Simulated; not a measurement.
Relaxation of a periodic cell of 35 atoms, Si$_{10}$CO$_{24}$ (host SiO2, host structure P6_222, dopant C, one Si atom removed), to a largest force component of 0.03 eV/Å in at most 60 steps.

All numbers below come from an electronic-structure code, DFT PBE-D3(BJ), scalar-relativistic, plane waves, PAW. Settings: PAW set soft_1, cutoff 420 eV, k mesh 2x2x1, fermi-dirac smearing 0.02 eV, no spin polarisation.

```xyz
35
Lattice="-2.4985 4.3276 5.4574 4.9971 0.0000 5.4574 4.9971 8.6552 0.0000" Properties=species:S:1:pos:R:3:forces:R:3
C 1.276 2.190 1.867 0.63 -0.54 -0.75
Si 3.794 10.807 3.570 -1.10 0.21 3.14
O -0.938 5.222 6.358 -0.65 4.15 2.88
O 0.006 1.808 2.709 7.29 -0.28 -4.77
O 3.432 0.905 4.524 -0.89 -2.98 2.13
O 5.969 3.456 6.366 1.91 -3.57 3.19
O 2.485 2.540 2.717 -5.80 -0.10 -3.91
O -0.976 3.403 4.529 0.72 1.46 1.23
Si 2.464 8.675 5.467 1.37 0.32 -0.98
Si 3.727 6.473 1.822 0.98 1.46 1.54
Si 1.220 6.499 3.656 -1.45 -0.03 0.28
O 1.594 9.586 6.383 -1.24 -0.57 -0.16
O 2.440 6.167 2.730 1.46 -0.61 -1.01
O 5.939 5.210 4.535 1.48 0.67 -0.74
O 8.398 7.736 6.373 1.11 -0.36 0.58
O 5.059 6.830 2.705 -2.53 0.42 -1.04
O 1.558 7.749 4.578 -1.13 0.16 -0.62
Si 5.011 4.362 5.415 -2.75 -3.14 1.54
Si 3.808 6.490 7.262 -6.13 0.34 -1.62
Si 3.730 2.128 3.656 0.59 0.60 -1.77
O 4.021 5.206 6.375 0.41 -0.77 -1.07
O 2.478 6.148 8.196 1.79 -0.21 -1.48
O 0.961 5.210 4.569 -0.68 -0.86 0.79
O 3.415 7.818 6.358 1.73 -1.94 1.53
O 4.956 6.856 8.145 4.26 1.49 3.10
O 4.031 3.395 4.518 0.70 2.49 1.59
Si 7.477 8.627 5.470 1.92 0.81 -1.88
Si 6.263 10.857 7.271 0.14 -3.68 1.85
Si 6.267 6.480 3.634 -0.70 0.75 0.67
O 6.603 9.514 6.374 -1.96 2.03 2.29
O 4.982 10.484 8.200 2.76 -1.18 -1.47
O 3.433 9.554 4.517 0.08 -0.44 -0.22
O 0.954 3.368 6.361 -1.03 3.83 -2.98
O 7.524 11.200 8.223 -2.09 0.39 -1.62
O 6.589 7.748 4.532 -1.18 -0.33 -0.23
```

**Question.** Where does it end, and by what steps?

**Answer.** The forces met the threshold. The force dipped under the threshold on the way, but the program's further checks kept it going. Limits of this set-up: coarse k mesh, no spin, though dangling bonds at a vacancy may carry it, a small cell, in which the defect meets its images. After 37 steps the energy has fallen by 6.724 eV; O33 moved furthest, 1.23 Å. Joined: O8–O33 (2.66 → 1.44 Å).

```
step  energy less start (eV)  largest force component (eV/Å)  accepted
   0                  0.0000                           7.287       yes
   2                 -4.8717                           2.231       yes
   4                 -5.4813                           0.454       yes
   6                 -5.7470                           0.258       yes
   8                 -6.1442                           0.758       yes
  10                 -6.4671                           0.354       yes
  12                 -6.5427                           0.312       yes
  14                 -6.5741                           0.164       yes
  16                 -6.6236                           0.253       yes
  18                 -6.5692                           0.811        no
  20                 -6.6806                           0.344       yes
  22                 -6.6954                           0.337       yes
  24                 -6.7035                           0.135       yes
  26                 -6.7117                           0.060       yes
  28                 -6.7059                           0.209        no
  30                 -6.7184                           0.068       yes
  32                 -6.7199                           0.128       yes
  34                 -6.7222                           0.026       yes
  36                 -6.7234                           0.019       yes
  37                 -6.7237                           0.016       yes
```

```xyz
35
Lattice="-2.4985 4.3276 5.4574 4.9971 0.0000 5.4574 4.9971 8.6552 0.0000" Properties=species:S:1:pos:R:3
C 1.272 2.427 1.985
Si 3.793 10.954 3.641
O -0.753 5.592 7.087
O -0.070 2.322 2.506
O 3.332 0.941 4.393
O 6.228 3.356 6.393
O 2.126 2.956 3.002
O -0.567 3.165 5.122
Si 2.622 8.561 5.338
Si 3.731 6.425 1.701
Si 1.190 6.382 3.553
O 1.758 9.411 6.417
O 2.225 6.236 2.278
O 6.038 5.240 4.663
O 8.697 7.623 6.049
O 4.754 6.805 2.909
O 1.617 7.678 4.445
Si 5.118 4.242 5.564
Si 3.657 6.437 7.245
Si 3.568 2.298 3.547
O 4.107 5.037 6.557
O 2.138 6.317 7.821
O 1.198 5.029 4.442
O 3.696 7.636 6.135
O 4.705 6.783 8.433
O 4.165 3.398 4.568
Si 7.577 8.642 5.450
Si 6.224 10.804 7.277
Si 6.131 6.557 3.726
O 6.941 9.458 6.726
O 4.878 10.660 8.138
O 3.451 9.527 4.310
O 0.609 2.477 5.586
O 7.396 11.476 8.291
O 6.396 7.851 4.666
```

Run time: 8.2 min on 2 threads of Intel(R) Xeon(R) Platinum 8488C (Sapphire Rapids), on a shared host, peak memory 1 GiB.
